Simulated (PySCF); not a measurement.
**Fr⁶³⁺, Fr⁶⁴⁺: ionisation energy in even-tempered 17s13p7d4f3g**


Program: PySCF 2.14.0. Level of theory: unrestricted determinants in a Gaussian basis, no spin-orbit coupling in the energies. These are calculated values, not measurements, unless marked.

### 1 The atom as given

| Item | Value |
| --- | --- |
| Element | francium (Z = 87) |
| Basis | an even-tempered Gaussian basis (17 s from 18 bohr⁻², ratio 2.5; 13 p from 24 bohr⁻², ratio 2.5; 7 d from 24 bohr⁻², ratio 2.5; 4 f from 90 bohr⁻², ratio 2.7; 3 g from 140 bohr⁻², ratio 2.7) |
| Hamiltonian | the spin-free X2C one-electron Hamiltonian (Gaussian nucleus) |
| State 1 | Fr⁶³⁺: [Ar] 3d6, high-spin 5D determinant |
| State 2 | Fr⁶⁴⁺: [Ar] 3d5, high-spin 6S determinant |
| Methods | UHF, LDA, PBE, PBE0, r2SCAN, revPBE, r2SCAN0, MP2 |
| Core shells frozen in the correlated runs | outer shells: [Ne] (for Fr⁶³⁺) |

The outer shells:

Fr63+ [Ar] 3d6
```
[Ar] core
3d [↑↓][↑ ][↑ ][↑ ][↑ ]
```

Fr64+ [Ar] 3d5
```
[Ar] core
3d [↑ ][↑ ][↑ ][↑ ][↑ ]
```

The runs were made by one driver on top of PySCF. The scripts below sum up each run's settings (the driver also hands on starting orbitals that pick excited configurations, and frozen orbitals as a list rather than a count), and the logs come from the driver's own runs. The driver starts from symmetry-adapted Hartree-Fock orbitals, holds the occupation by maximum overlap and uses a logarithmic radial grid for functionals, so a plain start would take other cycles.

The integrals over 146 functions and the set-up took 0.94 s of CPU time.

### 2 Fr⁶³⁺: the ladder of methods

UHF:

Contents of input.py:

```python
from pyscf import gto, scf, dft, mp, cc
mol = gto.M(atom="Fr 0 0 0", charge=63, spin=4, symmetry="D2h",
            basis=gto.etbs([(0, 17, 18, 2.5), (1, 13, 24, 2.5), (2, 7, 24, 2.5), (3, 4, 90, 2.7), (4, 3, 140, 2.7)]),
            nucmod="G")
mf = scf.UHF(mol).sfx2c1e()
mf.irrep_nelec = {'Ag': (5, 3), 'B1g': (1, 1), 'B2g': (1, 0), 'B3g': (1, 0), 'B1u': (2, 2), 'B2u': (2, 2), 'B3u': (2, 2)}
mf.kernel()
```

Log:

```text
damping factor = 0
level_shift factor = 0
DIIS = <class 'pyscf.scf.diis.CDIIS'>
diis_start_cycle = 1
diis_space = 10
diis_damp = 0
SCF conv_tol = 1e-09
SCF conv_tol_grad = None
number electrons alpha = 14  beta = 10
cycle= 1 E= -20357.2628209376  delta_E= -0.00719  |g|= 0.0371  |ddm|= 0.00658
cycle= 2 E= -20357.2628262703  delta_E= -5.33e-06  |g|= 0.00141  |ddm|= 0.000255
cycle= 3 E= -20357.2628262843  delta_E= -1.4e-08  |g|= 5.77e-05  |ddm|= 1.89e-05
cycle= 4 E= -20357.2628262843  delta_E= -2.91e-11  |g|= 1.78e-06  |ddm|= 1.22e-06
converged SCF energy = -20357.2628262843  <S^2> = 6.0000981  2S+1 = 5.0000392
```

CPU time 15 s on a shared host, the integrals not counted.

The occupied shells:

```tsv
shell	electrons	mean orbital energy (eV)	spread (eV)	rms radius (bohr)
1s α	1	-106154.5	0	0.0166
1s β	1	-106153.7	0	0.0166
2s α	1	-23108.1	0	0.0668
2s β	1	-23065.5	0	0.0668
2p α	3	-20319.4	11.245	0.0621
2p β	3	-20274.0	2.534	0.0621
3s α	1	-8648.4	0	0.165
3s β	1	-8594.7	0	0.165
3p α	3	-7834.7	13.422	0.167
3p β	3	-7770.4	5.734	0.167
3d α	5	-7100.8	18.832	0.150
3d β	1	-7058.2	0	0.150
```

⟨S²⟩ = 6.000, ⟨L²⟩ = 6.00.

Spin-orbit constants on these orbitals (cm⁻¹; bare nucleus, screened nucleus, mean field): 3d 558200, 494000, 488300. To first order in LS coupling the lowest level has J = 4 and lies 60.5 eV below the centre of the term.

Spin-orbit coupling is strong in this species (close to jj coupling), so the high-spin LS determinant is a model state, not a physical level.

LDA:

input.py differs from the last one in:

```diff
@@ -4,3 +4,3 @@
             nucmod="G")
-mf = scf.UHF(mol).sfx2c1e()
+mf = dft.UKS(mol, xc="LDA,VWN").sfx2c1e()
 mf.irrep_nelec = {'Ag': (5, 3), 'B1g': (1, 1), 'B2g': (1, 0), 'B3g': (1, 0), 'B1u': (2, 2), 'B2u': (2, 2), 'B3u': (2, 2)}
```

Log:

```text
damping factor = 0
level_shift factor = 0
DIIS = <class 'pyscf.scf.diis.CDIIS'>
diis_start_cycle = 1
diis_space = 10
diis_damp = 0
SCF conv_tol = 1e-09
SCF conv_tol_grad = None
number electrons alpha = 14  beta = 10
XC functionals = LDA,VWN
    P. A. M. Dirac.,  Math. Proc. Cambridge Philos. Soc. 26, 376 (1930)
    F. Bloch.,  Z. Phys. 57, 545 (1929)
    S. H. Vosko, L. Wilk, and M. Nusair.,  Can. J. Phys. 58, 1200 (1980)
cycle= 1 E= -20345.2829662206  delta_E= -0.0321  |g|= 0.101  |ddm|= 0.0338
cycle= 2 E= -20345.2829789329  delta_E= -1.27e-05  |g|= 0.00678  |ddm|= 0.000615
cycle= 3 E= -20345.2829790464  delta_E= -1.13e-07  |g|= 0.00034  |ddm|= 6.12e-05
cycle= 4 E= -20345.2829790467  delta_E= -3.89e-10  |g|= 3.22e-06  |ddm|= 3.67e-06
converged SCF energy = -20345.2829790467  <S^2> = 6.0000234  2S+1 = 5.0000094
```

CPU time 2 s on a shared host, the integrals not counted.

PBE:

input.py differs from the last one in:

```diff
@@ -4,3 +4,3 @@
             nucmod="G")
-mf = dft.UKS(mol, xc="LDA,VWN").sfx2c1e()
+mf = dft.UKS(mol, xc="PBE").sfx2c1e()
 mf.irrep_nelec = {'Ag': (5, 3), 'B1g': (1, 1), 'B2g': (1, 0), 'B3g': (1, 0), 'B1u': (2, 2), 'B2u': (2, 2), 'B3u': (2, 2)}
```

Log:

```text
damping factor = 0
level_shift factor = 0
DIIS = <class 'pyscf.scf.diis.CDIIS'>
diis_start_cycle = 1
diis_space = 10
diis_damp = 0
SCF conv_tol = 1e-09
SCF conv_tol_grad = None
number electrons alpha = 14  beta = 10
XC functionals = PBE
    J. P. Perdew, K. Burke, and M. Ernzerhof.,  Phys. Rev. Lett. 77, 3865 (1996)
    J. P. Perdew, K. Burke, and M. Ernzerhof.,  Phys. Rev. Lett. 78, 1396 (1997)
    J. P. Perdew, K. Burke, and M. Ernzerhof.,  Phys. Rev. Lett. 77, 3865 (1996)
    J. P. Perdew, K. Burke, and M. Ernzerhof.,  Phys. Rev. Lett. 78, 1396 (1997)
cycle= 1 E= -20360.1779006156  delta_E= -0.027  |g|= 0.0411  |ddm|= 0.0254
cycle= 2 E= -20360.177904111  delta_E= -3.5e-06  |g|= 0.00121  |ddm|= 0.000287
cycle= 3 E= -20360.1779041155  delta_E= -4.46e-09  |g|= 4.1e-05  |ddm|= 9.55e-06
cycle= 4 E= -20360.1779041155  delta_E=    0  |g|= 3.45e-06  |ddm|= 4.71e-07
converged SCF energy = -20360.1779041155  <S^2> = 6.0000298  2S+1 = 5.0000119
```

It used 2.6 s of CPU time after the integrals (shared host).

PBE0:

input.py differs from the last one in:

```diff
@@ -4,3 +4,3 @@
             nucmod="G")
-mf = dft.UKS(mol, xc="PBE").sfx2c1e()
+mf = dft.UKS(mol, xc="PBE0").sfx2c1e()
 mf.irrep_nelec = {'Ag': (5, 3), 'B1g': (1, 1), 'B2g': (1, 0), 'B3g': (1, 0), 'B1u': (2, 2), 'B2u': (2, 2), 'B3u': (2, 2)}
```

Log:

```text
damping factor = 0
level_shift factor = 0
DIIS = <class 'pyscf.scf.diis.CDIIS'>
diis_start_cycle = 1
diis_space = 10
diis_damp = 0
SCF conv_tol = 1e-09
SCF conv_tol_grad = None
number electrons alpha = 14  beta = 10
XC functionals = PBE0
    C. Adamo and V. Barone.,  J. Chem. Phys. 110, 6158 (1999)
    M. Ernzerhof and G. E. Scuseria.,  J. Chem. Phys. 110, 5029 (1999)
cycle= 1 E= -20359.7689139795  delta_E= -0.0171  |g|= 0.0337  |ddm|= 0.0189
cycle= 2 E= -20359.7689161694  delta_E= -2.19e-06  |g|= 0.000736  |ddm|= 0.000224
cycle= 3 E= -20359.7689161706  delta_E= -1.21e-09  |g|= 1.66e-05  |ddm|= 4.63e-06
cycle= 4 E= -20359.7689161706  delta_E= -1.82e-11  |g|= 1.58e-06  |ddm|= 2.12e-07
converged SCF energy = -20359.7689161706  <S^2> = 6.0000424  2S+1 = 5.000017
```

It used 5.5 s of CPU time after the integrals (shared host).

r2SCAN:

input.py differs from the last one in:

```diff
@@ -4,3 +4,3 @@
             nucmod="G")
-mf = dft.UKS(mol, xc="PBE0").sfx2c1e()
+mf = dft.UKS(mol, xc="R2SCAN").sfx2c1e()
 mf.irrep_nelec = {'Ag': (5, 3), 'B1g': (1, 1), 'B2g': (1, 0), 'B3g': (1, 0), 'B1u': (2, 2), 'B2u': (2, 2), 'B3u': (2, 2)}
```

Log:

```text
damping factor = 0
level_shift factor = 0
DIIS = <class 'pyscf.scf.diis.CDIIS'>
diis_start_cycle = 1
diis_space = 10
diis_damp = 0
SCF conv_tol = 1e-09
SCF conv_tol_grad = None
number electrons alpha = 14  beta = 10
XC functionals = R2SCAN
    J. W. Furness, A. D. Kaplan, J. Ning, J. P. Perdew, and J. Sun.,  J. Phys. Chem. Lett. 11, 8208-8215 (2020)
    J. W. Furness, A. D. Kaplan, J. Ning, J. P. Perdew, and J. Sun.,  J. Phys. Chem. Lett. 11, 9248-9248 (2020)
    J. W. Furness, A. D. Kaplan, J. Ning, J. P. Perdew, and J. Sun.,  J. Phys. Chem. Lett. 11, 8208-8215 (2020)
    J. W. Furness, A. D. Kaplan, J. Ning, J. P. Perdew, and J. Sun.,  J. Phys. Chem. Lett. 11, 9248-9248 (2020)
cycle= 1 E= -20360.2102825864  delta_E= -0.0161  |g|= 0.039  |ddm|= 0.0159
cycle= 2 E= -20360.2102849997  delta_E= -2.41e-06  |g|= 0.00094  |ddm|= 0.000216
cycle= 3 E= -20360.2102850014  delta_E= -1.64e-09  |g|= 1.74e-05  |ddm|= 4.77e-06
cycle= 4 E= -20360.2102850014  delta_E= -7.28e-12  |g|= 7.99e-07  |ddm|= 1.31e-07
converged SCF energy = -20360.2102850014  <S^2> = 6.0000572  2S+1 = 5.0000229
```

It used 7.1 s of CPU time after the integrals (shared host).

revPBE:

input.py differs from the last one in:

```diff
@@ -4,3 +4,3 @@
             nucmod="G")
-mf = dft.UKS(mol, xc="R2SCAN").sfx2c1e()
+mf = dft.UKS(mol, xc="PBE_R,PBE").sfx2c1e()
 mf.irrep_nelec = {'Ag': (5, 3), 'B1g': (1, 1), 'B2g': (1, 0), 'B3g': (1, 0), 'B1u': (2, 2), 'B2u': (2, 2), 'B3u': (2, 2)}
```

Log:

```text
damping factor = 0
level_shift factor = 0
DIIS = <class 'pyscf.scf.diis.CDIIS'>
diis_start_cycle = 1
diis_space = 10
diis_damp = 0
SCF conv_tol = 1e-09
SCF conv_tol_grad = None
number electrons alpha = 14  beta = 10
XC functionals = PBE_R,PBE
    Y. Zhang and W. Yang.,  Phys. Rev. Lett. 80, 890 (1998)
    J. P. Perdew, K. Burke, and M. Ernzerhof.,  Phys. Rev. Lett. 77, 3865 (1996)
    J. P. Perdew, K. Burke, and M. Ernzerhof.,  Phys. Rev. Lett. 78, 1396 (1997)
cycle= 1 E= -20361.1149312053  delta_E= -0.0272  |g|= 0.0445  |ddm|= 0.0235
cycle= 2 E= -20361.1149346151  delta_E= -3.41e-06  |g|= 0.00117  |ddm|= 0.000275
cycle= 3 E= -20361.1149346189  delta_E= -3.77e-09  |g|= 1.66e-05  |ddm|= 8.1e-06
cycle= 4 E= -20361.1149346188  delta_E= 1.09e-11  |g|= 9.61e-07  |ddm|= 1.65e-07
converged SCF energy = -20361.1149346188  <S^2> = 6.0000306  2S+1 = 5.0000122
```

It used 2.6 s of CPU time after the integrals (shared host).

r2SCAN0:

input.py differs from the last one in:

```diff
@@ -4,3 +4,3 @@
             nucmod="G")
-mf = dft.UKS(mol, xc="PBE_R,PBE").sfx2c1e()
+mf = dft.UKS(mol, xc="HYB_MGGA_XC_R2SCAN0").sfx2c1e()
 mf.irrep_nelec = {'Ag': (5, 3), 'B1g': (1, 1), 'B2g': (1, 0), 'B3g': (1, 0), 'B1u': (2, 2), 'B2u': (2, 2), 'B3u': (2, 2)}
```

Log:

```text
damping factor = 0
level_shift factor = 0
DIIS = <class 'pyscf.scf.diis.CDIIS'>
diis_start_cycle = 1
diis_space = 10
diis_damp = 0
SCF conv_tol = 1e-09
SCF conv_tol_grad = None
number electrons alpha = 14  beta = 10
XC functionals = HYB_MGGA_XC_R2SCAN0
    M. Bursch, H. Neugebauer, S. Ehlert, and S. Grimme.,  J. Chem. Phys. 156, 134105 (2022)
cycle= 1 E= -20359.7991554304  delta_E= -0.0115  |g|= 0.0331  |ddm|= 0.0125
cycle= 2 E= -20359.7991575013  delta_E= -2.07e-06  |g|= 0.000727  |ddm|= 0.000196
cycle= 3 E= -20359.7991575023  delta_E= -1.01e-09  |g|= 1.92e-05  |ddm|= 3.91e-06
cycle= 4 E= -20359.7991575023  delta_E=    0  |g|= 1.14e-06  |ddm|= 1.93e-07
converged SCF energy = -20359.7991575023  <S^2> = 6.0000653  2S+1 = 5.0000261
```

It used 9.9 s of CPU time after the integrals (shared host).

MP2 (outer shells):

input.py differs from the last one in:

```diff
@@ -4,4 +4,5 @@
             nucmod="G")
-mf = dft.UKS(mol, xc="HYB_MGGA_XC_R2SCAN0").sfx2c1e()
+mf = scf.UHF(mol).sfx2c1e()
 mf.irrep_nelec = {'Ag': (5, 3), 'B1g': (1, 1), 'B2g': (1, 0), 'B3g': (1, 0), 'B1u': (2, 2), 'B2u': (2, 2), 'B3u': (2, 2)}
 mf.kernel()
+mp.UMP2(mf, frozen=5).kernel()
```

No log was kept for this step.

CPU time 4 s on a shared host, the integrals not counted.

With 14 electrons correlated, the MP2 correlation energy is -0.56201 hartree (-0.19798 same spin, -0.36403 opposite spin); the SCS form gives -0.50283. Largest pairs of shells: 3p-3d -0.2376, 3d-3d -0.1288, 3p-3p -0.1046, 3s-3p -0.0447, 3s-3d -0.0405.

Radial density 4πr²ρ of Fr⁶³⁺ at UHF, without picture-change correction:

```tsv
r (bohr)	density	spin density
0.000333	7.29	0.000
0.000560	14.0	0.000
0.000942	25.8	-0.001
0.00158	45.5	-0.001
0.00267	74.8	-0.002
0.00448	109	-0.003
0.00754	129	-0.002
0.0127	119	0.016
0.0213	108	0.233
0.0359	150	2.130
0.0604	135	11.812
0.102	100	29.610
0.171	86.7	20.064
0.287	7.09	1.506
0.483	0.0234	0.006
```

(Continued in part 2 of 2.)
